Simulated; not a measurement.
# TiCr2: a trial structure relaxed

Where does TiCr2 go from the start given, structure reported for this formula (P6_3/mmc, No. 194)?

Program: an electronic-structure code. Level of theory: DFT PBE, scalar-relativistic, plane waves, PAW. These are calculated values, not measurements.

**1. The starting structure**

It takes space group P6_3/mmc (No. 194, hexagonal). Conventional cell: a = 4.932 Å, b = 4.932 Å, c = 8.005 Å, α = 90.00°, β = 90.00°, γ = 120.00°. Ti (site symmetry 3m) is surrounded by 12 Cr at 2.88 to 2.89 Å and 4 Ti at 3.00 to 3.02 Å. Cr (site symmetry mm2) has 6 Cr at 2.46 to 2.47 Å as nearest neighbours. Cr (site symmetry -3m) has 6 Cr at 2.46 Å as nearest neighbours.

Structure file:

```xyz
12
Lattice="4.9320 0.0000 0.0000 -2.4660 4.2712 0.0000 0.0000 0.0000 8.0050" Properties=species:S:1:pos:R:3 pbc="T T T"
Ti    0.0000    2.8475    0.5003
Ti    2.4660    1.4237    4.5028
Ti    0.0000    2.8475    3.5022
Ti    2.4660    1.4237    7.5047
Cr    2.4660    2.8446    2.0013
Cr   -1.2305    3.5579    6.0038
Cr    1.2355    0.7133    2.0013
Cr    0.0000    1.4266    6.0038
Cr    3.6965    0.7133    2.0013
Cr    1.2305    3.5579    6.0038
Cr    0.0000    0.0000    0.0000
Cr    0.0000    0.0000    4.0025
```

**2. A first look at the start**

input.yaml reads:

```yaml
crystal:
  lattice:
    - [4.9320011728, 0.0, 0.0]
    - [-2.4660005864, 4.2712383072, 0.0]
    - [0.0, 0.0, 8.005]
  atoms:
    - { symbol: Ti, position: [0.3333333333, 0.6666666667, 0.0625] }
    - { symbol: Ti, position: [0.6666666667, 0.3333333333, 0.5625] }
    - { symbol: Ti, position: [0.3333333333, 0.6666666667, 0.4375] }
    - { symbol: Ti, position: [0.6666666667, 0.3333333333, 0.9375] }
    - { symbol: Cr, position: [0.833, 0.666, 0.25], spin: 3.0 }
    - { symbol: Cr, position: [0.167, 0.833, 0.75], spin: 3.0 }
    - { symbol: Cr, position: [0.334, 0.167, 0.25], spin: 3.0 }
    - { symbol: Cr, position: [0.167, 0.334, 0.75], spin: 3.0 }
    - { symbol: Cr, position: [0.833, 0.167, 0.25], spin: 3.0 }
    - { symbol: Cr, position: [0.666, 0.833, 0.75], spin: 3.0 }
    - { symbol: Cr, position: [0.0, 0.0, 0.0], spin: 3.0 }
    - { symbol: Cr, position: [0.0, 0.0, 0.5], spin: 3.0 }
basis:
  ecutwfc: 420
kpoints:
  mp_grid: { grid: [6, 6, 2] }
hamiltonian:
  xc: pbe
scf:
  occupations: { method: gaussian, width: 0.1 }
  lower_state_search: "off"
output:
  forces: true
  stress: true
  eigenvalues: true
  populations: true
magnetization:
  spin_polarized: true
```

The run is started by

```
> dft run input.yaml --threads 1 --pin off --max-ram 2560MiB --backend cpu --events-out ev --progress --plain --runs-dir out
```

Output, cut to the lines that bear on the results:

```text
Warning: RAYON_NUM_THREADS=1 ignored (pool sized by the plan → 1); use --threads N
[...]
Pseudopotentials: kind: paw
Pseudopotential: Ti, paw, valence charge 12, recommended cutoff 420 eV (normal), Ti.paw
Pseudopotential: Cr, paw, valence charge 14, recommended cutoff 420 eV (normal), Cr.paw
Functional definition: PBE
[...]
Crystal: 12 atoms, lattice volume = 168.631 Å³
Basis set: ecut = 420 eV, 3297 PW (Γ), exchange–correlation on 72×72×108 points (8 copies of the dense FFT grid, shifted against one another)
Bands: 111, of which v1, the nominal top of the filled ones, is band 80 counted from 1 (79 counted from 0)
Symmetry: 24 space group operations
Space group: P63/mmc (ITA 194), of the structure as read, at distance tolerance 5.5e-5 Å
Magnetic group: BNS 194.263 (UNI 1493), of the structure as read, at distance tolerance 5.5e-5 Å
k-points: 14 of 72
[...]
WARN: the starting moments were not kept: the SCF closed with an absolute magnetisation of 1.3e-5 μB, where they sum to 24 μB in size (8 sites). That is at most 0.1 of that sum. Measured as dr2_m measures the in/out step, that magnetisation stands 8.3e-12 eV from none, at or under the [...]
  atom   6  Cr     0.48627243    -0.28074952     0.00000000
  atom   7  Cr     0.48627243     0.28074952     0.00000000
  atom   8  Cr     0.00000000     0.56149904     0.00000000
[...]
--- Stress (GPa, compression-positive) ---
       -7.187037       0.000000       0.000000
       -0.000000      -7.187037       0.000000
        0.000000       0.000000      -8.310047
  P = ⅓ Tr σ = -7.5614 GPa (-75.614 kbar)
--- Band table (eV; the first three rows and the last of 28) ---
[...]
--- Löwdin populations: 12 sites ---
  site symbol       q [e]    m [muB]
     0     Ti     11.5488    -0.0000
     1     Ti     11.5488    -0.0000
     2     Ti     11.5488    -0.0000
     3     Ti     11.5488    -0.0000
     4     Cr     14.0810    -0.0000
     5     Cr     14.0810    -0.0000
     6     Cr     14.0810    -0.0000
     7     Cr     14.0810    -0.0000
     8     Cr     14.0810    -0.0000
     9     Cr     14.0810    -0.0000
    10     Cr     14.0443    -0.0000
    11     Cr     14.0443    -0.0000
  spilling = 0.007690 (of n_electrons = 160.000000)
```

Wall time 23 s (1 thread of AMD EPYC 9B45 (Zen 5), shared host); peak memory 0.81 GiB.

Per atom:

```
atom  Löwdin electrons
 Ti1             11.55
 Ti2             11.55
 Ti3             11.55
 Ti4             11.55
 Cr5             14.08
 Cr6             14.08
 Cr7             14.08
 Cr8             14.08
 Cr9             14.08
Cr10             14.08
Cr11             14.04
Cr12             14.04
```

The Löwdin counts miss 1.23 of the 160 electrons, which the atomic orbitals do not span, so they are no charges.

The probe gives pressure -7.6 GPa, largest force 0.56 eV/Å, gap on this mesh none (metal). With stress or forces this large, a rough relaxation on a coarse mesh goes ahead of the careful one.

(Continued in part 2 of 4.)
